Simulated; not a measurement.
# GaGeO: what a guessed cell relaxes into, part 2 of 3

Where does this trial cell of GaGeO go when cell and atoms are let free?

DFT PBE, scalar-relativistic, plane waves, PAW.

## (4) Relaxation on the finer mesh

The end of the coarse run is made exact in the group found at a tolerance of 0.06 Å and reduced to its primitive cell.

input.yaml reads:

```yaml
crystal:
  lattice:
    - [4.2398164337, 0.0, 0.0]
    - [-2.1199082168, 3.6717887389, 0.0]
    - [0.0, 0.0, 2.9856044954]
  atoms:
    - { symbol: Ga, position: [0.3333333333, 0.6666666667, 0.5] }
    - { symbol: Ge, position: [0.0, 0.0, 0.5] }
    - { symbol: O, position: [0.6666666667, 0.3333333333, 0.0] }
basis:
  ecutwfc: 420
kpoints:
  mp_grid: { grid: [12, 12, 16] }
hamiltonian:
  xc: pbe
scf:
  occupations: { method: gaussian, width: 0.1 }
output:
  forces: true
  stress: true
  eigenvalues: true
relax:
  adjacent_minimum: "off"
  f_tol: 0.01
  max_steps: 80
  cell: { stress_tol: 0.05 }
```

Command:

```bash
dft run input.yaml --threads 1 --pin off --max-ram 2560MiB --backend cpu --events-out ev --progress --plain --runs-dir out
```

The log of the run:

```text
Warning: RAYON_NUM_THREADS=1 ignored (pool sized by the plan → 1); use --threads N
Engine: dft, x86_64-unknown-linux-gnu
Pseudopotentials: kind: paw
Pseudopotential: Ga, paw, valence charge 13, recommended cutoff 420 eV (normal), Ga.paw
Pseudopotential: Ge, paw, valence charge 14, recommended cutoff 420 eV (normal), Ge.paw
Pseudopotential: O, paw, valence charge 6, recommended cutoff 420 eV (normal), O.paw
Functional definition: PBE
  parameter kappa = 0.804
  parameter beta = 0.06672455060314922
  exchange = pbe_x(kappa = kappa, mu = beta*pi^2/3)
  correlation = pbe_c(beta = beta)
Crystal: 3 atoms, lattice volume = 46.479 Å³
Basis set: ecut = 420 eV, 915 PW (Γ), exchange–correlation on 60×60×40 points (8 copies of the dense FFT grid, shifted against one another)
Bands: 21, of which v1, the nominal top of the filled ones, is band 17 counted from 1 (16 counted from 0)
Symmetry: 12 space group operations
Space group: P-6m2 (ITA 187), of the structure as read, at distance tolerance 3.6e-5 Å
k-points: 171 of 2304 (time reversal used)
Non-local potential: Ga, projectors of the file, l = 0: 2, l = 1: 2, l = 2: 3, l = 3: 1
Non-local potential: Ge, projectors of the file, l = 0: 2, l = 1: 2, l = 2: 3, l = 3: 1
Non-local potential: O, projectors of the file, l = 0: 2, l = 1: 2, l = 2: 1
PAW form: soft (Blöchl's): semilocal exchange-correlation on the pseudo side does not see the compensation charge
PAW one-centre angular grid: Ga, 590 points (default); XC on 64 Gauss nodes
PAW one-centre angular grid: Ge, 590 points (default); XC on 64 Gauss nodes
PAW one-centre angular grid: O, 110 points (default); XC on 64 Gauss nodes
Initial density: superposition of atomic densities (neutral atoms: chi_scale 0, normalization atom), corrected by the library's trained network
Initial wavefunctions: pseudopotential atomic-orbital guess
Functional: x = pbe(κ = 0.804, μ = 0.2195149727645171), c = pbe(β = 0.06672455060314922)
SCF iter   1: F=—  HF=-8641.893112 eV  |F-HF|=—  |Δ(HF+E_count)|=         —  Δρ=5.66e-3  dr2=7.64e-3  ethr=1.77e-3  ⟨swp⟩=5.2  Hψ=15261  notcnv=0
preconditioner: auto → none  [metal: Δε(μ)=0.013 eV  Ē_g=18.444 eV  σ=0.100 eV  W_gap=0.07  n_scr=8 (ndim 8)  ℏωp=31.3 eV  f_vac=0.000  D(μ)=2.38/eV (n_scr^D=26)  sad-step TF]
SCF iter   2: F=—  HF=-8641.891563 eV  |F-HF|=—  |Δ(HF+E_count)|=   1.55e-3  Δρ=3.00e-3  dr2=2.72e-3  ethr=2.31e-5  ⟨swp⟩=1.6  Hψ=5568  notcnv=0
SCF iter   3: F=—  HF=-8641.891558 eV  |F-HF|=—  |Δ(HF+E_count)|=   5.32e-6  Δρ=1.03e-3  dr2=2.89e-4  ethr=8.23e-6  ⟨swp⟩=2.0  Hψ=6195  notcnv=0
SCF iter   4: F=—  HF=-8641.891235 eV  |F-HF|=—  |Δ(HF+E_count)|=   3.23e-4  Δρ=2.91e-4  dr2=1.36e-5  ethr=8.76e-7  ⟨swp⟩=2.0  Hψ=6080  notcnv=0
SCF iter   5: F=—  HF=-8641.891240 eV  |F-HF|=—  |Δ(HF+E_count)|=   5.68e-6  Δρ=9.76e-5  dr2=2.89e-6  ethr=4.11e-8  ⟨swp⟩=2.0  Hψ=6344  notcnv=0
SCF iter   6: F=—  HF=-8641.891237 eV  |F-HF|=—  |Δ(HF+E_count)|=   3.46e-6  Δρ=3.89e-5  dr2=3.59e-7  ethr=8.77e-9  ⟨swp⟩=2.0  Hψ=6348  notcnv=0
SCF iter   7: F=-8641.891237 eV  HF=-8641.891237 eV  |F-HF|=4.62e-9  |Δ(HF+E_count)|=   2.48e-7  Δρ=5.23e-6  dr2=5.06e-9  ethr=3.03e-10  ⟨swp⟩=5.5  Hψ=15723  notcnv=0
SCF 1 converged in 7 iterations: F = -8641.891237 eV  dr2 = 5.06e-9
relax step   1: F+E_penalty+E_count = -8641.89123665 eV  Δ(F+E_penalty+E_count) = +0.000e0 eV  max|allowed force component| = 9.252e-17 eV/Å  Δτ_max = 0.0000 Å  P = +0.009 GPa  Ω = 46.479 Å³  (7 SCF iters, dr2 threshold 1.00e-7 eV, accepted)
Crystal: 3 atoms, lattice volume = 46.719 Å³
Basis set: ecut = 420 eV, 917 PW (Γ), exchange–correlation on 60×60×40 points (8 copies of the dense FFT grid, shifted against one another)
Initial density: handed on by an earlier stage of this run
Initial wavefunctions: those handed on with the density
iter 1 solved again at ethr=1.58e-6 eV; its pass at ethr=3.10e-3 eV (dr2=5.20e-4 eV) is discarded
SCF iter   1: F=—  HF=-8641.891844 eV  |F-HF|=—  |Δ(HF+E_count)|=         —  Δρ=9.82e-4  dr2=6.13e-4  ethr=1.58e-6  ⟨swp⟩=2.0  Hψ=18964  notcnv=0
preconditioner: auto → none  [metal: Δε(μ)=0.008 eV  Ē_g=18.420 eV  σ=0.100 eV  W_gap=0.05  n_scr=8 (ndim 8)  ℏωp=31.2 eV  f_vac=0.000  D(μ)=2.51/eV (n_scr^D=26)]
SCF iter   2: F=—  HF=-8641.891696 eV  |F-HF|=—  |Δ(HF+E_count)|=   1.48e-4  Δρ=3.01e-4  dr2=5.42e-5  ethr=1.58e-6  ⟨swp⟩=1.8  Hψ=3822  notcnv=0
SCF iter   3: F=—  HF=-8641.891699 eV  |F-HF|=—  |Δ(HF+E_count)|=   2.72e-6  Δρ=4.42e-5  dr2=8.59e-7  ethr=1.64e-7  ⟨swp⟩=1.6  Hψ=3779  notcnv=0
iter 4 did not close the SCF: its close was put off for the readings that it lacked (scf_convergence_deferred on its scf_iter line)
SCF iter   4: F=-8641.891699 eV  HF=-8641.891699 eV  |F-HF|=1.36e-9  |Δ(HF+E_count)|=   1.54e-7  Δρ=9.65e-6  dr2=2.58e-8  ethr=2.60e-9  ⟨swp⟩=2.6  Hψ=6377  notcnv=0
iter 5 did not close the SCF: its close was put off for the readings that it lacked (scf_convergence_deferred on its scf_iter line)
SCF iter   5: F=-8641.891699 eV  HF=-8641.891699 eV  |F-HF|=2.05e-9  |Δ(HF+E_count)|=   1.24e-8  Δρ=3.15e-6  dr2=2.53e-9  ethr=7.83e-11  ⟨swp⟩=2.0  Hψ=6383  notcnv=0
SCF iter   6: F=-8641.891699 eV  HF=-8641.891699 eV  |F-HF|=9.82e-11  |Δ(HF+E_count)|=  1.56e-10  Δρ=6.61e-7  dr2=1.21e-10  ethr=7.66e-12  ⟨swp⟩=1.1  Hψ=10646  notcnv=0
SCF 2 converged in 6 iterations: F = -8641.891699 eV  dr2 = 1.21e-10
relax step   2: F+E_penalty+E_count = -8641.89169929 eV  Δ(F+E_penalty+E_count) = -4.626e-4 eV  max|allowed force component| = 1.049e-16 eV/Å  Δτ_max = 0.0000 Å  P = -0.155 GPa  Ω = 46.719 Å³  energy of the carried Pulay correction = -5.039e-4 eV  (6 SCF iters, dr2 threshold 3.00e-7 eV, accepted)
Crystal: 3 atoms, lattice volume = 46.609 Å³
Basis set: ecut = 420 eV, 905 PW (Γ), exchange–correlation on 60×60×40 points (8 copies of the dense FFT grid, shifted against one another)
iter 1 solved again at ethr=1.44e-6 eV; its pass at ethr=3.10e-3 eV (dr2=4.77e-4 eV) is discarded
SCF iter   1: F=—  HF=-8641.892111 eV  |F-HF|=—  |Δ(HF+E_count)|=         —  Δρ=9.10e-4  dr2=5.18e-4  ethr=1.44e-6  ⟨swp⟩=2.0  Hψ=18835  notcnv=0
preconditioner: auto → none  [metal: Δε(μ)=0.020 eV  Ē_g=18.441 eV  σ=0.100 eV  W_gap=0.11  n_scr=8 (ndim 8)  ℏωp=31.2 eV  f_vac=0.000  D(μ)=2.52/eV (n_scr^D=26)]
SCF iter   2: F=—  HF=-8641.891987 eV  |F-HF|=—  |Δ(HF+E_count)|=   1.23e-4  Δρ=3.20e-4  dr2=6.21e-5  ethr=1.44e-6  ⟨swp⟩=1.6  Hψ=3818  notcnv=0
SCF iter   3: F=—  HF=-8641.892000 eV  |F-HF|=—  |Δ(HF+E_count)|=   1.30e-5  Δρ=6.03e-5  dr2=2.11e-6  ethr=1.88e-7  ⟨swp⟩=1.4  Hψ=3743  notcnv=0
iter 4 did not close the SCF: its close was put off for the readings that it lacked (scf_convergence_deferred on its scf_iter line)
SCF iter   4: F=-8641.892000 eV  HF=-8641.892000 eV  |F-HF|=2.35e-7  |Δ(HF+E_count)|=   9.39e-8  Δρ=2.21e-5  dr2=1.16e-7  ethr=6.38e-9  ⟨swp⟩=2.0  Hψ=6155  notcnv=0
iter 5 did not close the SCF: its close was put off for the readings that it lacked (scf_convergence_deferred on its scf_iter line)
SCF iter   5: F=-8641.892000 eV  HF=-8641.892000 eV  |F-HF|=1.39e-8  |Δ(HF+E_count)|=   7.67e-8  Δρ=6.47e-6  dr2=9.02e-9  ethr=3.53e-10  ⟨swp⟩=2.0  Hψ=6329  notcnv=0
SCF iter   6: F=-8641.892000 eV  HF=-8641.892000 eV  |F-HF|=4.42e-10  |Δ(HF+E_count)|=   1.71e-8  Δρ=1.87e-6  dr2=8.97e-10  ethr=2.73e-11  ⟨swp⟩=1.1  Hψ=10778  notcnv=0
SCF 3 converged in 6 iterations: F = -8641.892000 eV  dr2 = 8.97e-10
relax step   3: F+E_penalty+E_count = -8641.89200011 eV  Δ(F+E_penalty+E_count) = -3.008e-4 eV  max|allowed force component| = 8.018e-17 eV/Å  Δτ_max = 0.0000 Å  P = +0.238 GPa  Ω = 46.609 Å³  energy of the carried Pulay correction = -3.299e-4 eV  (6 SCF iters, dr2 threshold 2.23e-7 eV, accepted)
Crystal: 3 atoms, lattice volume = 46.729 Å³
iter 1 solved again at ethr=3.11e-7 eV; its pass at ethr=3.10e-3 eV (dr2=1.03e-4 eV) is discarded
SCF iter   1: F=—  HF=-8641.891887 eV  |F-HF|=—  |Δ(HF+E_count)|=         —  Δρ=3.83e-4  dr2=1.10e-4  ethr=3.11e-7  ⟨swp⟩=2.1  Hψ=18365  notcnv=0
preconditioner: auto → none  [metal: Δε(μ)=0.010 eV  Ē_g=18.424 eV  σ=0.100 eV  W_gap=0.06  n_scr=8 (ndim 8)  ℏωp=31.2 eV  f_vac=0.000  D(μ)=2.52/eV (n_scr^D=26)]
SCF iter   2: F=—  HF=-8641.891893 eV  |F-HF|=—  |Δ(HF+E_count)|=   6.40e-6  Δρ=1.59e-4  dr2=1.96e-5  ethr=3.11e-7  ⟨swp⟩=1.0  Hψ=3591  notcnv=0
iter 3 did not close the SCF: its close was put off for the readings that it lacked (scf_convergence_deferred on its scf_iter line)
SCF iter   3: F=-8641.891890 eV  HF=-8641.891890 eV  |F-HF|=2.17e-7  |Δ(HF+E_count)|=   2.73e-6  Δρ=2.16e-5  dr2=2.36e-7  ethr=5.93e-8  ⟨swp⟩=1.0  Hψ=3592  notcnv=0
iter 4 did not close the SCF: its close was put off for the readings that it lacked (scf_convergence_deferred on its scf_iter line)
SCF iter   4: F=-8641.891890 eV  HF=-8641.891890 eV  |F-HF|=1.47e-8  |Δ(HF+E_count)|=   1.01e-8  Δρ=9.92e-6  dr2=1.91e-8  ethr=7.14e-10  ⟨swp⟩=2.0  Hψ=6394  notcnv=0
iter 5 did not close the SCF: its close was put off for the readings that it lacked (scf_convergence_deferred on its scf_iter line)
SCF iter   5: F=-8641.891890 eV  HF=-8641.891890 eV  |F-HF|=5.13e-9  |Δ(HF+E_count)|=   2.54e-9  Δρ=3.21e-6  dr2=1.65e-9  ethr=5.80e-11  ⟨swp⟩=2.0  Hψ=6273  notcnv=0
SCF iter   6: F=-8641.891890 eV  HF=-8641.891890 eV  |F-HF|=2.27e-10  |Δ(HF+E_count)|=   5.72e-9  Δρ=7.80e-7  dr2=1.82e-10  ethr=5.01e-12  ⟨swp⟩=1.0  Hψ=10722  notcnv=0
SCF 4 converged in 6 iterations: F = -8641.891890 eV  dr2 = 1.82e-10
relax step   4: F+E_penalty+E_count = -8641.89189031 eV  Δ(F+E_penalty+E_count) = +1.098e-4 eV  max|allowed force component| = 2.097e-16 eV/Å  Δτ_max = 0.0000 Å  P = -0.004 GPa  Ω = 46.729 Å³  energy of the carried Pulay correction = -5.534e-4 eV  (6 SCF iters, dr2 threshold 2.37e-7 eV, accepted)
Basis set: ecut = 420 eV, 905 PW (Γ), exchange–correlation on 60×60×48 points (8 copies of the dense FFT grid, shifted against one another)
Initial wavefunctions: pseudopotential atomic-orbital guess (no wavefunctions were taken with the density)
iter 1 solved again at ethr=1.42e-7 eV; its pass at ethr=3.10e-3 eV (dr2=4.69e-5 eV) is discarded
SCF iter   1: F=—  HF=-8641.892396 eV  |F-HF|=—  |Δ(HF+E_count)|=         —  Δρ=2.12e-4  dr2=6.95e-7  ethr=1.42e-7  ⟨swp⟩=2.9  Hψ=23531  notcnv=0
preconditioner: auto → none  [metal: Δε(μ)=0.013 eV  Ē_g=18.425 eV  σ=0.100 eV  W_gap=0.07  n_scr=8 (ndim 8)  ℏωp=31.2 eV  f_vac=0.000  D(μ)=2.52/eV (n_scr^D=26)]
SCF iter   2: F=—  HF=-8641.892510 eV  |F-HF|=—  |Δ(HF+E_count)|=   1.14e-4  Δρ=1.05e-4  dr2=1.45e-7  ethr=2.11e-9  ⟨swp⟩=2.4  Hψ=5513  notcnv=0
SCF iter   3: F=—  HF=-8641.892542 eV  |F-HF|=—  |Δ(HF+E_count)|=   3.19e-5  Δρ=1.02e-5  dr2=3.38e-9  ethr=4.39e-10  ⟨swp⟩=2.0  Hψ=5551  notcnv=0
SCF iter   4: F=—  HF=-8641.892543 eV  |F-HF|=—  |Δ(HF+E_count)|=   2.67e-7  Δρ=1.81e-6  dr2=5.72e-10  ethr=1.02e-11  ⟨swp⟩=2.0  Hψ=6438  notcnv=0
iter 5 did not close the SCF: its close was put off for the readings that it lacked (scf_convergence_deferred on its scf_iter line)
SCF iter   5: F=-8641.892543 eV  HF=-8641.892543 eV  |F-HF|=1.00e-10  |Δ(HF+E_count)|=   3.49e-9  Δρ=3.29e-7  dr2=1.79e-11  ethr=1.73e-12  ⟨swp⟩=2.1  Hψ=5698  notcnv=0
SCF iter   6: F=-8641.892543 eV  HF=-8641.892543 eV  |F-HF|=2.18e-11  |Δ(HF+E_count)|=  9.46e-11  Δρ=1.33e-7  dr2=2.26e-12  ethr=1.00e-12  ⟨swp⟩=4.0  Hψ=16306  notcnv=0
SCF 5 converged in 6 iterations: F = -8641.892543 eV  dr2 = 2.26e-12
relax step   5: F+E_penalty+E_count = -8641.89254266 eV  Δ(F+E_penalty+E_count) = -6.524e-4 eV  max|allowed force component| = 1.542e-16 eV/Å  Δτ_max = 0.0000 Å  P = +0.017 GPa  Ω = 46.729 Å³  stress off target by 5.99e-2 GPa  SCF on the basis re-selected at this cell (its energy is not comparable with the rows above)  (6 SCF iters)
basis re-selected at this cell: Δ(F+E_penalty+E_count) = -6.524e-4 eV, ΔP = +0.021 GPa vs the last step (what re-selecting the basis moved, of the pressure what is left beyond the Pulay correction that the steps carried, after the strain that the cell walked since its last selection, with what the two solves' SCF thresholds leave and, on support functions, any second-order correction that the steps lacked; it is no measure of the basis error at this ecutwfc). The dense FFT grid was sized anew with the basis: this SCF ran on 30×30×24 points, the steps before it on 30×30×20, so part of this shift can come from that change (see relax.cell in the input reference). This SCF's stress stands 5.99e-2 GPa from its target on what of the cell is left free (relax.cell.stress_tol is 5.00e-2 GPa) and its largest allowed force component is 1.54e-16 eV/Å (relax.f_tol is 1.00e-2 eV/Å): not within both, so this SCF does not close the relaxation
Crystal: 3 atoms, lattice volume = 46.759 Å³
iter 1 solved again at ethr=2.87e-8 eV; its pass at ethr=3.10e-3 eV (dr2=9.48e-6 eV) is discarded
SCF iter   1: F=—  HF=-8641.892491 eV  |F-HF|=—  |Δ(HF+E_count)|=         —  Δρ=1.32e-4  dr2=1.08e-5  ethr=2.87e-8  ⟨swp⟩=2.0  Hψ=18485  notcnv=0
preconditioner: auto → none  [metal: Δε(μ)=0.016 eV  Ē_g=18.423 eV  σ=0.100 eV  W_gap=0.09  n_scr=8 (ndim 8)  ℏωp=31.2 eV  f_vac=0.000  D(μ)=2.52/eV (n_scr^D=26)]
SCF iter   2: F=—  HF=-8641.892490 eV  |F-HF|=—  |Δ(HF+E_count)|=   1.41e-6  Δρ=3.97e-5  dr2=8.92e-7  ethr=2.87e-8  ⟨swp⟩=1.9  Hψ=3834  notcnv=0
SCF iter   3: F=—  HF=-8641.892488 eV  |F-HF|=—  |Δ(HF+E_count)|=   1.27e-6  Δρ=5.82e-6  dr2=1.39e-8  ethr=2.70e-9  ⟨swp⟩=1.9  Hψ=3860  notcnv=0
iter 4 did not close the SCF: its close was put off for the readings that it lacked (scf_convergence_deferred on its scf_iter line)
SCF iter   4: F=-8641.892488 eV  HF=-8641.892488 eV  |F-HF|=1.24e-10  |Δ(HF+E_count)|=   3.28e-9  Δρ=1.37e-6  dr2=4.67e-10  ethr=4.21e-11  ⟨swp⟩=2.7  Hψ=6547  notcnv=0
iter 5 did not close the SCF: its close was put off for the readings that it lacked (scf_convergence_deferred on its scf_iter line)
SCF iter   5: F=-8641.892488 eV  HF=-8641.892488 eV  |F-HF|=9.28e-11  |Δ(HF+E_count)|=  1.71e-10  Δρ=4.07e-7  dr2=6.37e-11  ethr=1.41e-12  ⟨swp⟩=2.0  Hψ=6386  notcnv=0
SCF iter   6: F=-8641.892488 eV  HF=-8641.892488 eV  |F-HF|=0.00e0  |Δ(HF+E_count)|=  1.46e-11  Δρ=1.31e-7  dr2=5.09e-12  ethr=1.00e-12  ⟨swp⟩=1.3  Hψ=11491  notcnv=0
SCF 6 converged in 6 iterations: F = -8641.892488 eV  dr2 = 5.09e-12
relax step   6: F+E_penalty+E_count = -8641.89248843 eV  Δ(F+E_penalty+E_count) = +5.424e-5 eV  max|allowed force component| = 9.869e-17 eV/Å  Δτ_max = 0.0000 Å  P = +0.002 GPa  Ω = 46.759 Å³  energy of the carried Pulay correction = -6.383e-5 eV  (6 SCF iters, dr2 threshold 8.97e-9 eV, accepted)
iter 1 solved again at ethr=1.46e-7 eV; its pass at ethr=3.10e-3 eV (dr2=4.83e-5 eV) is discarded
SCF iter   1: F=—  HF=-8641.892396 eV  |F-HF|=—  |Δ(HF+E_count)|=         —  Δρ=2.18e-4  dr2=4.60e-7  ethr=1.46e-7  ⟨swp⟩=2.9  Hψ=23540  notcnv=0
preconditioner: auto → none  [metal: Δε(μ)=0.015 eV  Ē_g=18.423 eV  σ=0.100 eV  W_gap=0.08  n_scr=8 (ndim 8)  ℏωp=31.2 eV  f_vac=0.000  D(μ)=2.52/eV (n_scr^D=26)]
SCF iter   2: F=—  HF=-8641.892525 eV  |F-HF|=—  |Δ(HF+E_count)|=   1.28e-4  Δρ=1.09e-4  dr2=1.15e-7  ethr=1.39e-9  ⟨swp⟩=2.2  Hψ=5422  notcnv=0
SCF iter   3: F=—  HF=-8641.892562 eV  |F-HF|=—  |Δ(HF+E_count)|=   3.77e-5  Δρ=2.99e-6  dr2=2.31e-9  ethr=3.48e-10  ⟨swp⟩=2.0  Hψ=5278  notcnv=0
SCF iter   4: F=—  HF=-8641.892562 eV  |F-HF|=—  |Δ(HF+E_count)|=   5.57e-9  Δρ=9.26e-7  dr2=2.64e-10  ethr=7.01e-12  ⟨swp⟩=2.0  Hψ=6329  notcnv=0
SCF iter   5: F=—  HF=-8641.892562 eV  |F-HF|=—  |Δ(HF+E_count)|=  3.82e-10  Δρ=5.32e-7  dr2=8.21e-11  ethr=1.00e-12  ⟨swp⟩=2.3  Hψ=5356  notcnv=0
SCF iter   6: F=-8641.892562 eV  HF=-8641.892562 eV  |F-HF|=9.09e-12  |Δ(HF+E_count)|=  2.24e-10  Δρ=1.36e-7  dr2=6.79e-12  ethr=1.00e-12  ⟨swp⟩=5.8  Hψ=15127  notcnv=0
SCF 7 converged in 6 iterations: F = -8641.892562 eV  dr2 = 6.79e-12
relax step   7: F+E_penalty+E_count = -8641.89256250 eV  Δ(F+E_penalty+E_count) = -7.407e-5 eV  max|allowed force component| = 1.357e-16 eV/Å  Δτ_max = 0.0000 Å  P = +0.004 GPa  Ω = 46.759 Å³  stress off target by 1.00e-2 GPa  SCF on the basis re-selected at this cell (its energy is not comparable with the rows above)  (6 SCF iters)
basis re-selected at this cell: Δ(F+E_penalty+E_count) = -7.407e-5 eV, ΔP = +0.002 GPa vs the last step (what re-selecting the basis moved, of the pressure what is left beyond the Pulay correction that the steps carried, after the strain that the cell walked since its last selection, with what the two solves' SCF thresholds leave and, on support functions, any second-order correction that the steps lacked; it is no measure of the basis error at this ecutwfc). This SCF's stress stands 1.00e-2 GPa from its target on what of the cell is left free (relax.cell.stress_tol is 5.00e-2 GPa) and its largest allowed force component is 1.36e-16 eV/Å (relax.f_tol is 1.00e-2 eV/Å): within both
SCF converged after 6 iterations
Free energy (F): -8641.892562 eV
Harris-Foulkes:  -8641.892562 eV  (|F-HF|=9.09e-12)
Internal energy: -8641.879950 eV  (E = F + TS)
E sigma→0 (E₀):  -8641.886256 eV
Entropy (-TS):   -0.012613 eV (-4.204 meV/atom)
Fermi energy:    8.670431 eV
--- Per-component energies (eV) ---
  E_band       = -185.382515
  E_kinetic    = 393.977920
  E_local      = -4314.069245  (includes V_loc(G=0)·N_el)
  E_nonlocal   = 885.730285
  E_hartree    = 1904.219895
  E_xc         = -217.135322
  E_vxc        = -214.525592  (∫ρ·V_xc dr)
  E_paw        = -4157.874098  (= ΣΔE_a)
  E_vpaw       = -744.938232  (= ΣTr[D̂ρ^β])
  E_aug_tail   = 0.002523  (compensation charges beyond the density's cutoff)
  E_ewald      = -3136.731906
  E_smearing   = -0.012613  (= −TS)
  E_closure    = 0.000000  (closes the sum)
  Σ components = -8641.892562   (vs F -8641.892562, Δ=0.00e0)
--- Forces (eV/Å), atoms counted from 1 ---
  atom   1  Ga     0.00000000     0.00000000    -0.00000000
  atom   2  Ge    -0.00000000    -0.00000000     0.00000000
  atom   3  O      0.00000000    -0.00000000     0.00000000
  max |Σ_I F_I| component: 3.70e-17 eV/Å
--- Stress (GPa, compression-positive) ---
        0.000610       0.000000      -0.000000
        0.000000       0.000610      -0.000000
       -0.000000      -0.000000       0.010023
  P = ⅓ Tr σ = 0.0037 GPa (0.037 kbar)
--- Band table (eV; the first three rows and the last of 171) ---
  k-point 0: bands = ["-16.1855", "-16.0982", "-16.0982", "-16.0975", "-16.0975", "-8.1864", "-6.3404", "-6.2208", "-6.2208", "-6.1338", "-6.1338", "-1.4815", "6.0321", "6.0321", "7.4023", "7.6580", "7.6907", "7.6907", "13.8754", "15.3867", "15.3867"]
  k-point 1: bands = ["-16.1826", "-16.0985", "-16.0985", "-16.0981", "-16.0981", "-8.1668", "-6.3341", "-6.2201", "-6.2201", "-6.1368", "-6.1368", "-1.4509", "6.0594", "6.0594", "7.4278", "7.5999", "7.7407", "7.7407", "13.1985", "15.3534", "15.3534"]
  k-point 2: bands = ["-16.1743", "-16.1014", "-16.1014", "-16.0977", "-16.0977", "-8.1103", "-6.3163", "-6.2182", "-6.2182", "-6.1455", "-6.1455", "-1.3608", "6.1391", "6.1391", "7.2739", "7.6747", "7.8881", "7.8881", "11.9569", "15.2554", "15.2554"]
  k-point 170: bands = ["-16.1266", "-16.1251", "-16.1054", "-16.0958", "-16.0953", "-7.5690", "-6.2296", "-6.2168", "-6.1699", "-6.1512", "-6.1425", "1.6961", "3.8122", "4.4811", "4.8534", "5.3739", "9.2817", "9.9358", "10.2714", "15.7531", "15.8150"]
--- Relaxed structure (5 steps of the walk, 5 accepted, 2 SCFs on fresh bases) ---
  F+E_penalty+E_count = -8641.89256250 eV   max|allowed force component| = 1.357e-16 eV/Å   (the final SCF, on the basis selected at the relaxed cell)
  cell:  # Å, volume = 46.7592 Å³
    - [4.226308458936876, -2.877548778103941e-11, 0.0]
    - [-2.1131542294435173, 3.6600904896827844, 0.0]
    - [0.0, 0.0, 3.022831221907194]
  atoms:
    - { symbol: Ga, position: [0.33333333333333326, 0.6666666666666666, 0.5] }
    - { symbol: Ge, position: [3.661054078413765e-34, 3.5696561446091866e-35, 0.5] }
    - { symbol: O, position: [0.6666666666666665, 0.3333333333333333, 0.0] }
```

Wall time 57 s (1 thread of Intel Xeon 6975P-C (Granite Rapids), shared host); peak memory 0.55 GiB.

Step by step:

```csv
step,energy from step 1 (eV/cell),largest force component (eV/Å),pressure (GPa),volume (Å³)
1,0.0000,0.0000,0.01,46.48
2,-0.0005,0.0000,-0.15,46.72
3,-0.0008,0.0000,0.24,46.61
4,-0.0007,0.0000,0.00,46.73
5,-0.0013,0.0000,0.02,46.73
6,-0.0013,0.0000,0.00,46.76
7,-0.0013,0.0000,0.00,46.76
```

Step 1 is the start. Steps 5, 7 each repeat the geometry before them on a plane-wave basis chosen anew, so the energy can jump there without any move.

|  | before | after | change |
| --- | --- | --- | --- |
| a (Å) | 4.240 | 4.226 | -0.3 % |
| b (Å) | 4.240 | 4.226 | -0.3 % |
| c (Å) | 2.986 | 3.023 | +1.2 % |
| volume (Å³/atom) | 15.49 | 15.59 | +0.6 % |
| shortest distance (Å) | 2.448 | 2.440 | -0.3 % |
| space group (0.01 Å) | P-6m2 | P-6m2 | same |

Forces and stress were held to the start's 12 operations: a distortion of lower symmetry was not tested.

(Continued in part 3 of 3.)
